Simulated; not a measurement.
# Au: a two-dimensional strain map, part 2 of 2

Aim: for Au, map the energy over biaxial and axial strain.

DFT PBEsol, scalar-relativistic, plane waves, PAW.

### Step 16. At p = -0.015, q = 0.030

This is Au in the hcp structure; at room conditions it is fcc.

File input.yaml:

```yaml
crystal:
  lattice:
    - [2.8564984343, 0.0, 0.0]
    - [-1.4282492171, 2.47380021, 0.0]
    - [0.0, 0.0, 5.0264]
  atoms:
    - { symbol: Au, position: [0.3333333333, 0.6666666667, 0.75] }
    - { symbol: Au, position: [0.6666666667, 0.3333333333, 0.25] }
basis:
  ecutwfc: 420
kpoints:
  mp_grid: { grid: [18, 18, 10] }
hamiltonian:
  xc: pbesol
scf:
  occupations: { method: gaussian, width: 0.15 }
output:
  forces: true
  stress: true
  eigenvalues: true
```

Launch:

```bash
$ dft run input.yaml --threads 1 --pin off --max-ram 2560MiB --backend cpu --events-out ev --progress --plain --runs-dir out
```

Standard output, shortened:

```text
Warning: RAYON_NUM_THREADS=1 ignored (pool sized by the plan → 1); use --threads N
[...]
Pseudopotentials: kind: paw
Pseudopotential: Au, paw, valence charge 19, recommended cutoff 420 eV (normal), Au.paw
Functional definition: PBEsol
[...]
Crystal: 2 atoms, lattice volume = 35.519 Å³
Basis set: ecut = 420 eV, 713 PW (Γ), exchange–correlation on 40×40×72 points (8 copies of the dense FFT grid, shifted against one another)
[...]
Entropy (-TS):   -0.008426 eV (-4.213 meV/atom)
Fermi energy:    19.370402 eV
[...]
--- Forces (eV/Å), atoms counted from 1 ---
  atom   1  Au     0.00000000    -0.00000000     0.00000000
  atom   2  Au    -0.00000000     0.00000000     0.00000000
[...]
--- Stress (GPa, compression-positive) ---
       -4.855221       0.000000       0.000000
        0.000000      -4.855221       0.000000
        0.000000       0.000000      -7.466531
  P = ⅓ Tr σ = -5.7257 GPa (-57.257 kbar)
--- Band table (eV; the first three rows and the last of 222) ---
[... band rows left out ...]
[...]
```

Wall time 13 s (1 thread of Intel Xeon at 2.50GHz (Skylake/Cascade Lake), shared host); peak memory 0.42 GiB.

### Step 17. p = 0.000, q = -0.015

input.yaml: that of step 16 with these lines changed.

```diff
@@ -2,5 +2,5 @@
   lattice:
-    - [2.8564984343, 0.0, 0.0]
-    - [-1.4282492171, 2.47380021, 0.0]
-    - [0.0, 0.0, 5.0264]
+    - [2.8999984104, 0.0, 0.0]
+    - [-1.4499992052, 2.5114722944, 0.0]
+    - [0.0, 0.0, 4.8068]
   atoms:
```

Launch:

```bash
$ dft run input.yaml --threads 1 --pin off --max-ram 2560MiB --backend cpu --events-out ev --progress --plain --runs-dir out
```

Standard output, shortened:

```text
[...]
SCF converged after 6 iterations
Free energy (F): -26014.169620 eV
[...]
E sigma→0 (E₀):  -26014.164777 eV
Entropy (-TS):   -0.009685 eV (-4.843 meV/atom)
Fermi energy:    19.655528 eV
[...]
--- Forces (eV/Å), atoms counted from 1 ---
  atom   1  Au    -0.00000000    -0.00000000     0.00000000
  atom   2  Au    -0.00000000     0.00000000    -0.00000000
[...]
--- Stress (GPa, compression-positive) ---
       -4.648763      -0.000000      -0.000000
       -0.000000      -4.648763      -0.000000
       -0.000000      -0.000000      -3.782948
  P = ⅓ Tr σ = -4.3602 GPa (-43.602 kbar)
--- Band table (eV; the first three rows and the last of 222) ---
  k-point 0: bands = ["-85.6764", "-85.6670", "-37.1700", "-37.0106", "-37.0106", "-36.9830", "-36.9830", "-36.9825", "10.0634", "12.5673", "15.0783", "15.2843", "15.2843", "15.6006", "15.6006", "16.1924", "16.1924", "17.5751", "17.5751", "18.6962", "22.4215", "34.1295", "35.5208"]
[...]
```

Run time: 15 s. Hardware: 1 thread of Intel Xeon at 2.50GHz (Skylake/Cascade Lake), shared host; peak memory 0.42 GiB.

### Step 18. Point p = 0.000, q = 0.015

input.yaml: that of step 17 with these lines changed.

```diff
@@ -4,3 +4,3 @@
     - [-1.4499992052, 2.5114722944, 0.0]
-    - [0.0, 0.0, 4.8068]
+    - [0.0, 0.0, 4.9532]
   atoms:
```

Launch:

```bash
$ dft run input.yaml --threads 1 --pin off --max-ram 2560MiB --backend cpu --events-out ev --progress --plain --runs-dir out
```

Standard output, shortened:

```text
Warning: RAYON_NUM_THREADS=1 ignored (pool sized by the plan → 1); use --threads N
[...]
[... 3 set-up lines as earlier in the session ...]
[...]
Crystal: 2 atoms, lattice volume = 36.075 Å³
Basis set: ecut = 420 eV, 713 PW (Γ), exchange–correlation on 40×40×72 points (8 copies of the dense FFT grid, shifted against one another)
[...]
Entropy (-TS):   -0.009698 eV (-4.849 meV/atom)
Fermi energy:    18.899349 eV
[...]
--- Forces (eV/Å), atoms counted from 1 ---
  atom   1  Au    -0.00000000    -0.00000000     0.00000000
  atom   2  Au    -0.00000000     0.00000000    -0.00000000
[...]
--- Stress (GPa, compression-positive) ---
       -8.025324      -0.000000      -0.000000
        0.000000      -8.025324      -0.000000
       -0.000000      -0.000000      -8.419025
  P = ⅓ Tr σ = -8.1566 GPa (-81.566 kbar)
--- Band table (eV; the first three rows and the last of 222) ---
[... band rows left out ...]
[...]
```

Wall time 12 s (1 thread of Intel Xeon at 2.50GHz (Skylake/Cascade Lake), shared host); peak memory 0.42 GiB.

### Step 19. At p = 0.015, q = -0.030

input.yaml: that of step 18 with these lines changed.

```diff
@@ -2,5 +2,5 @@
   lattice:
-    - [2.8999984104, 0.0, 0.0]
-    - [-1.4499992052, 2.5114722944, 0.0]
-    - [0.0, 0.0, 4.9532]
+    - [2.9434983866, 0.0, 0.0]
+    - [-1.4717491933, 2.5491443788, 0.0]
+    - [0.0, 0.0, 4.7336]
   atoms:
@@ -20 +20,5 @@
   eigenvalues: true
+  write_density: true
+  write_potential: true
+  elf: true
+  volumetric_format: npy
```

Launch:

```bash
$ dft run input.yaml --threads 1 --pin off --max-ram 2560MiB --backend cpu --events-out ev --progress --plain --runs-dir out
```

Standard output, shortened:

```text
[...]
SCF converged after 6 iterations
Free energy (F): -26014.144330 eV
[...]
E sigma→0 (E₀):  -26014.140038 eV
Entropy (-TS):   -0.008585 eV (-4.293 meV/atom)
Fermi energy:    19.235991 eV
[...]
--- Forces (eV/Å), atoms counted from 1 ---
  atom   1  Au     0.00000000     0.00000000     0.00000000
  atom   2  Au     0.00000000    -0.00000000     0.00000000
[...]
--- Stress (GPa, compression-positive) ---
       -7.190485      -0.000000       0.000000
       -0.000000      -7.190485       0.000000
        0.000000       0.000000      -4.341000
  P = ⅓ Tr σ = -6.2407 GPa (-62.407 kbar)
--- Band table (eV; the first three rows and the last of 222) ---
  k-point 0: bands = ["-86.0058", "-85.9955", "-37.5138", "-37.3471", "-37.3471", "-37.3189", "-37.3157", "-37.3157", "9.8258", "12.3940", "14.9432", "14.9809", "14.9809", "15.3257", "15.3257", "15.7128", "15.7128", "17.2111", "17.2111", "18.5896", "22.3431", "33.5762", "35.6027"]
[...]
```

Wall time 16 s (1 thread of Intel Xeon at 2.50GHz (Skylake/Cascade Lake), shared host); peak memory 0.43 GiB.

Density in a lattice plane of the grid's cell (edges 2.94 and 4.73 Å, at 0.333 of the third edge), which holds Au.

Ten even steps from ' ' (0.17 e/Å³) to '@' (14.34 e/Å³):
```
                            
                            
                            
                            
    ....                    
                            
                            
                            
                            
                            
                            
              ....::::..    
            ..::==++++--::  
            ::==**%%%%**--..
            ::++%%@@@@##==..
            ::==**%%%%**--..
            ..::==++++--::  
              ....::::..    
                            
                            
```
Columns run along the first of these edges and rows up along the second, over one cell in 14 and 20 even steps from the bottom left corner. Atoms in the plane (fractional): Au at (0.67, 0.25).

ELF in the same plane.

Ten even steps from '0' (0.17) to '9' (0.76):
```
00000000000000
11111100000000
12332110000001
23433210000001
34443210000001
23433210000001
12332110000001
11111100000000
00000000000000
00000000111000
00000012233211
10000124555432
10001245677653
21001356788764
31001357899865
21001356788764
10001245677653
10000124555432
00000012233211
00000000111000
```
Columns run along the first of these edges and rows up along the second, over one cell in 14 and 20 even steps from the bottom left corner. Atoms in the plane (fractional): Au at (0.67, 0.25).

Both are smooth fields of the valence electrons: close to the nuclei they are not physical.

### Step 20. At p = 0.015, q = 0.000

input.yaml: that of step 19 with these lines changed.

```diff
@@ -4,3 +4,3 @@
     - [-1.4717491933, 2.5491443788, 0.0]
-    - [0.0, 0.0, 4.7336]
+    - [0.0, 0.0, 4.88]
   atoms:
@@ -20,5 +20 @@
   eigenvalues: true
-  write_density: true
-  write_potential: true
-  elf: true
-  volumetric_format: npy
```

Launch:

```bash
$ dft run input.yaml --threads 1 --pin off --max-ram 2560MiB --backend cpu --events-out ev --progress --plain --runs-dir out
```

Standard output, shortened:

```text
[...]
SCF converged after 6 iterations
Free energy (F): -26014.095808 eV
[...]
E sigma→0 (E₀):  -26014.091094 eV
Entropy (-TS):   -0.009427 eV (-4.714 meV/atom)
Fermi energy:    18.476276 eV
[...]
--- Forces (eV/Å), atoms counted from 1 ---
  atom   1  Au     0.00000000    -0.00000000     0.00000000
  atom   2  Au     0.00000000     0.00000000    -0.00000000
[...]
--- Stress (GPa, compression-positive) ---
      -10.360381       0.000000      -0.000000
        0.000000     -10.360381      -0.000000
       -0.000000      -0.000000      -9.439507
  P = ⅓ Tr σ = -10.0534 GPa (-100.534 kbar)
--- Band table (eV; the first three rows and the last of 222) ---
  k-point 0: bands = ["-86.7005", "-86.6931", "-38.1743", "-38.0426", "-38.0426", "-38.0195", "-38.0195", "-38.0186", "9.3371", "11.7764", "14.1329", "14.3270", "14.3270", "14.6175", "14.6175", "15.1667", "15.1667", "16.4443", "16.4443", "17.7215", "21.0241", "32.9603", "34.2956"]
[...]
```

It took 15 s on 1 thread of Intel Xeon at 2.50GHz (Skylake/Cascade Lake), shared host; peak memory 0.43 GiB.

### Step 21. At p = 0.015, q = 0.030

input.yaml: that of step 20 with these lines changed.

```diff
@@ -4,3 +4,3 @@
     - [-1.4717491933, 2.5491443788, 0.0]
-    - [0.0, 0.0, 4.88]
+    - [0.0, 0.0, 5.0264]
   atoms:
```

Launch:

```bash
$ dft run input.yaml --threads 1 --pin off --max-ram 2560MiB --backend cpu --events-out ev --progress --plain --runs-dir out
```

Standard output, shortened:

```text
[...]
SCF converged after 6 iterations
Free energy (F): -26014.019245 eV
[...]
E sigma→0 (E₀):  -26014.014834 eV
Entropy (-TS):   -0.008822 eV (-4.411 meV/atom)
Fermi energy:    17.758772 eV
[...]
--- Forces (eV/Å), atoms counted from 1 ---
  atom   1  Au    -0.00000000     0.00000000     0.00000000
  atom   2  Au     0.00000000    -0.00000000     0.00000000
[...]
--- Stress (GPa, compression-positive) ---
      -12.923102      -0.000000       0.000000
       -0.000000     -12.923102       0.000000
        0.000000       0.000000     -12.684163
  P = ⅓ Tr σ = -12.8435 GPa (-128.435 kbar)
--- Band table (eV; the first three rows and the last of 222) ---
  k-point 0: bands = ["-87.3562", "-87.3509", "-38.7980", "-38.7016", "-38.7016", "-38.6847", "-38.6847", "-38.6741", "8.8755", "11.1762", "13.3846", "13.7012", "13.7012", "13.9452", "13.9452", "14.6404", "14.6404", "15.7260", "15.7260", "16.9307", "19.8039", "32.3813", "32.9748"]
[...]
```

Run time: 12 s. Hardware: 1 thread of Intel Xeon at 2.50GHz (Skylake/Cascade Lake), shared host; peak memory 0.43 GiB.

### Step 22. At p = 0.030, q = -0.015

input.yaml: that of step 21 with these lines changed.

```diff
@@ -2,5 +2,5 @@
   lattice:
-    - [2.9434983866, 0.0, 0.0]
-    - [-1.4717491933, 2.5491443788, 0.0]
-    - [0.0, 0.0, 5.0264]
+    - [2.9869983627, 0.0, 0.0]
+    - [-1.4934991814, 2.5868164632, 0.0]
+    - [0.0, 0.0, 4.8068]
   atoms:
```

Launch:

```bash
$ dft run input.yaml --threads 1 --pin off --max-ram 2560MiB --backend cpu --events-out ev --progress --plain --runs-dir out
```

Standard output, shortened:

```text
[...]
SCF converged after 6 iterations
Free energy (F): -26014.053498 eV
[...]
E sigma→0 (E₀):  -26014.049364 eV
Entropy (-TS):   -0.008268 eV (-4.134 meV/atom)
Fermi energy:    18.091240 eV
[...]
--- Forces (eV/Å), atoms counted from 1 ---
  atom   1  Au     0.00000000     0.00000000    -0.00000000
  atom   2  Au    -0.00000000    -0.00000000     0.00000000
[...]
--- Stress (GPa, compression-positive) ---
      -12.154925       0.000000      -0.000000
        0.000000     -12.154925      -0.000000
       -0.000000      -0.000000     -10.042517
  P = ⅓ Tr σ = -11.4508 GPa (-114.508 kbar)
--- Band table (eV; the first three rows and the last of 222) ---
  k-point 0: bands = ["-87.0109", "-87.0029", "-38.4986", "-38.3584", "-38.3584", "-38.3366", "-38.3321", "-38.3321", "9.1145", "11.6156", "13.9994", "14.0413", "14.0413", "14.3574", "14.3574", "14.7181", "14.7181", "16.1019", "16.1019", "17.6207", "20.9545", "32.4256", "34.3975"]
[...]
```

Wall time 11 s (1 thread of Intel Xeon at 2.50GHz (Skylake/Cascade Lake), shared host); peak memory 0.43 GiB.

### Step 23. Point p = 0.030, q = 0.015

input.yaml: that of step 22 with these lines changed.

```diff
@@ -4,3 +4,3 @@
     - [-1.4934991814, 2.5868164632, 0.0]
-    - [0.0, 0.0, 4.8068]
+    - [0.0, 0.0, 4.9532]
   atoms:
```

Launch:

```bash
$ dft run input.yaml --threads 1 --pin off --max-ram 2560MiB --backend cpu --events-out ev --progress --plain --runs-dir out
```

Standard output, shortened:

```text
[...]
SCF converged after 6 iterations
Free energy (F): -26013.969011 eV
[...]
E sigma→0 (E₀):  -26013.964525 eV
Entropy (-TS):   -0.008971 eV (-4.485 meV/atom)
Fermi energy:    17.367349 eV
[...]
--- Forces (eV/Å), atoms counted from 1 ---
  atom   1  Au    -0.00000000    -0.00000000     0.00000000
  atom   2  Au     0.00000000     0.00000000    -0.00000000
[...]
--- Stress (GPa, compression-positive) ---
      -14.573626      -0.000000      -0.000000
       -0.000000     -14.573626      -0.000000
       -0.000000      -0.000000     -13.592278
  P = ⅓ Tr σ = -14.2465 GPa (-142.465 kbar)
--- Band table (eV; the first three rows and the last of 222) ---
  k-point 0: bands = ["-87.6637", "-87.6579", "-39.1217", "-39.0131", "-39.0131", "-38.9937", "-38.9937", "-38.9923", "8.6568", "11.0293", "13.2398", "13.4225", "13.4225", "13.6894", "13.6894", "14.1994", "14.1994", "15.3806", "15.3806", "16.8087", "19.7137", "31.8447", "33.1229"]
[...]
```

It took 15 s on 1 thread of Intel Xeon at 2.50GHz (Skylake/Cascade Lake), shared host; peak memory 0.43 GiB.

### Step 24. Point p = -0.015, q = -0.015

input.yaml: that of step 23 with these lines changed.

```diff
@@ -2,5 +2,5 @@
   lattice:
-    - [2.9869983627, 0.0, 0.0]
-    - [-1.4934991814, 2.5868164632, 0.0]
-    - [0.0, 0.0, 4.9532]
+    - [2.8564984343, 0.0, 0.0]
+    - [-1.4282492171, 2.47380021, 0.0]
+    - [0.0, 0.0, 4.8068]
   atoms:
```

Launch:

```bash
$ dft run input.yaml --threads 1 --pin off --max-ram 2560MiB --backend cpu --events-out ev --progress --plain --runs-dir out
```

Standard output, shortened:

```text
[...]
SCF converged after 6 iterations
Free energy (F): -26014.183360 eV
[...]
E sigma→0 (E₀):  -26014.178174 eV
Entropy (-TS):   -0.010373 eV (-5.186 meV/atom)
Fermi energy:    20.507555 eV
[...]
--- Forces (eV/Å), atoms counted from 1 ---
  atom   1  Au    -0.00000000    -0.00000000     0.00000000
  atom   2  Au     0.00000000     0.00000000     0.00000000
[...]
--- Stress (GPa, compression-positive) ---
        0.633297      -0.000000       0.000000
       -0.000000       0.633297      -0.000000
        0.000000      -0.000000       0.275831
  P = ⅓ Tr σ = 0.5141 GPa (5.141 kbar)
--- Band table (eV; the first three rows and the last of 222) ---
  k-point 0: bands = ["-84.9633", "-84.9531", "-36.4589", "-36.2894", "-36.2894", "-36.2613", "-36.2613", "-36.2574", "10.5728", "13.0692", "15.6462", "15.9439", "15.9439", "16.2593", "16.2593", "16.9869", "16.9869", "18.3663", "18.3663", "19.2759", "23.2095", "35.0252", "36.1113"]
[...]
```

It took 11 s on 1 thread of Intel Xeon at 2.50GHz (Skylake/Cascade Lake), shared host; peak memory 0.42 GiB.

### Step 25. At p = -0.015, q = 0.015

input.yaml: that of step 24 with these lines changed.

```diff
@@ -4,3 +4,3 @@
     - [-1.4282492171, 2.47380021, 0.0]
-    - [0.0, 0.0, 4.8068]
+    - [0.0, 0.0, 4.9532]
   atoms:
```

Launch:

```bash
$ dft run input.yaml --threads 1 --pin off --max-ram 2560MiB --backend cpu --events-out ev --progress --plain --runs-dir out
```

Standard output, shortened:

```text
Warning: RAYON_NUM_THREADS=1 ignored (pool sized by the plan → 1); use --threads N
[...]
[... 3 set-up lines as earlier in the session ...]
[...]
Crystal: 2 atoms, lattice volume = 35.001 Å³
Basis set: ecut = 420 eV, 713 PW (Γ), exchange–correlation on 40×40×72 points (8 copies of the dense FFT grid, shifted against one another)
[...]
Entropy (-TS):   -0.009047 eV (-4.524 meV/atom)
Fermi energy:    19.733861 eV
[...]
--- Forces (eV/Å), atoms counted from 1 ---
  atom   1  Au     0.00000000     0.00000000     0.00000000
  atom   2  Au     0.00000000    -0.00000000     0.00000000
[...]
--- Stress (GPa, compression-positive) ---
       -3.285664       0.000000       0.000000
        0.000000      -3.285664       0.000000
        0.000000       0.000000      -5.221494
  P = ⅓ Tr σ = -3.9309 GPa (-39.309 kbar)
--- Band table (eV; the first three rows and the last of 222) ---
[... band rows left out ...]
[...]
```

Wall time 12 s (1 thread of Intel Xeon at 2.50GHz (Skylake/Cascade Lake), shared host); peak memory 0.42 GiB.

### Step 26. p = 0.015, q = -0.015

input.yaml: that of step 25 with these lines changed.

```diff
@@ -2,5 +2,5 @@
   lattice:
-    - [2.8564984343, 0.0, 0.0]
-    - [-1.4282492171, 2.47380021, 0.0]
-    - [0.0, 0.0, 4.9532]
+    - [2.9434983866, 0.0, 0.0]
+    - [-1.4717491933, 2.5491443788, 0.0]
+    - [0.0, 0.0, 4.8068]
   atoms:
```

Launch:

```bash
$ dft run input.yaml --threads 1 --pin off --max-ram 2560MiB --backend cpu --events-out ev --progress --plain --runs-dir out
```

Standard output, shortened:

```text
[...]
SCF converged after 6 iterations
Free energy (F): -26014.124439 eV
[...]
E sigma→0 (E₀):  -26014.120036 eV
Entropy (-TS):   -0.008806 eV (-4.403 meV/atom)
Fermi energy:    18.850900 eV
[...]
--- Forces (eV/Å), atoms counted from 1 ---
  atom   1  Au    -0.00000000    -0.00000000     0.00000000
  atom   2  Au    -0.00000000     0.00000000    -0.00000000
[...]
--- Stress (GPa, compression-positive) ---
       -8.860862       0.000000      -0.000000
        0.000000      -8.860862      -0.000000
       -0.000000      -0.000000      -7.172957
  P = ⅓ Tr σ = -8.2982 GPa (-82.982 kbar)
--- Band table (eV; the first three rows and the last of 222) ---
  k-point 0: bands = ["-86.3584", "-86.3497", "-37.8492", "-37.6997", "-37.6997", "-37.6749", "-37.6728", "-37.6728", "9.5778", "12.0830", "14.5297", "14.6503", "14.6503", "14.9669", "14.9669", "15.4369", "15.4369", "16.8212", "16.8212", "18.1452", "21.6705", "33.2634", "34.9504"]
[...]
```

Run time: 12 s. Hardware: 1 thread of Intel Xeon at 2.50GHz (Skylake/Cascade Lake), shared host; peak memory 0.42 GiB.

### Step 27. p = 0.015, q = 0.015

input.yaml: that of step 26 with these lines changed.

```diff
@@ -4,3 +4,3 @@
     - [-1.4717491933, 2.5491443788, 0.0]
-    - [0.0, 0.0, 4.8068]
+    - [0.0, 0.0, 4.9532]
   atoms:
```

Launch:

```bash
$ dft run input.yaml --threads 1 --pin off --max-ram 2560MiB --backend cpu --events-out ev --progress --plain --runs-dir out
```

Standard output, shortened:

```text
[...]
SCF converged after 6 iterations
Free energy (F): -26014.060285 eV
[...]
E sigma→0 (E₀):  -26014.055521 eV
Entropy (-TS):   -0.009527 eV (-4.764 meV/atom)
Fermi energy:    18.110883 eV
[...]
--- Forces (eV/Å), atoms counted from 1 ---
  atom   1  Au    -0.00000000    -0.00000000     0.00000000
  atom   2  Au    -0.00000000     0.00000000    -0.00000000
[...]
--- Stress (GPa, compression-positive) ---
      -11.720671       0.000000      -0.000000
        0.000000     -11.720671      -0.000000
       -0.000000      -0.000000     -11.218299
  P = ⅓ Tr σ = -11.5532 GPa (-115.532 kbar)
--- Band table (eV; the first three rows and the last of 222) ---
  k-point 0: bands = ["-87.0327", "-87.0265", "-38.4900", "-38.3764", "-38.3764", "-38.3566", "-38.3566", "-38.3510", "9.1032", "11.4741", "13.7517", "14.0105", "14.0105", "14.2769", "14.2769", "14.9015", "14.9015", "16.0797", "16.0797", "17.3172", "20.4025", "32.6663", "33.6371"]
[...]
```

It took 15 s on 1 thread of Intel Xeon at 2.50GHz (Skylake/Cascade Lake), shared host; peak memory 0.43 GiB.

### Step 28. The scan collected

Energy above the undisturbed cell in meV/atom; points alike by symmetry are filled in, and a dash was not computed:

```
 p \ q  -0.030  -0.015  0.000  0.015  0.030
-0.030     7.9    -3.2   -8.3   -8.2   -3.6
-0.015   -12.1   -15.4  -13.4   -7.0    3.3
 0.000   -12.2    -8.5    0.0   12.3   27.9
 0.015     4.2    14.1   28.4   46.2   66.7
 0.030    33.9    49.6   69.1   91.8  116.9
```

Pressure in GPa:

```csv
p \ q,-0.030,-0.015,0.000,0.015,0.030
-0.030,9.7,6.5,3.8,1.4,-0.7
-0.015,3.2,0.5,-1.9,-3.9,-5.7
0.000,-2.0,-4.4,-6.4,-8.2,-9.7
0.015,-6.2,-8.3,-10.1,-11.6,-12.8
0.030,-9.7,-11.5,-13.0,-14.2,-15.3
```

### Step 29. Summary of results

This closing draws on all 2 parts.

```
                         quantity                                      value
                    highest point  116.9 meV/atom at (p, q) = (0.030, 0.030)
lowest point away from the origin         -15.4 meV/atom at (-0.015, -0.015)
```

**Reading.** Of the points run, the lowest is (-0.015, -0.015), 15.4 meV/atom below the undisturbed cell, which was taken as given and not relaxed at this level. At |p| = |q| = 0.030, points where p and q have the same sign cost 62.4 meV/atom on average, those of opposite sign 15.2: stretching in the plane is cheaper with a contraction along z. Spin-orbit coupling is left out for Au.
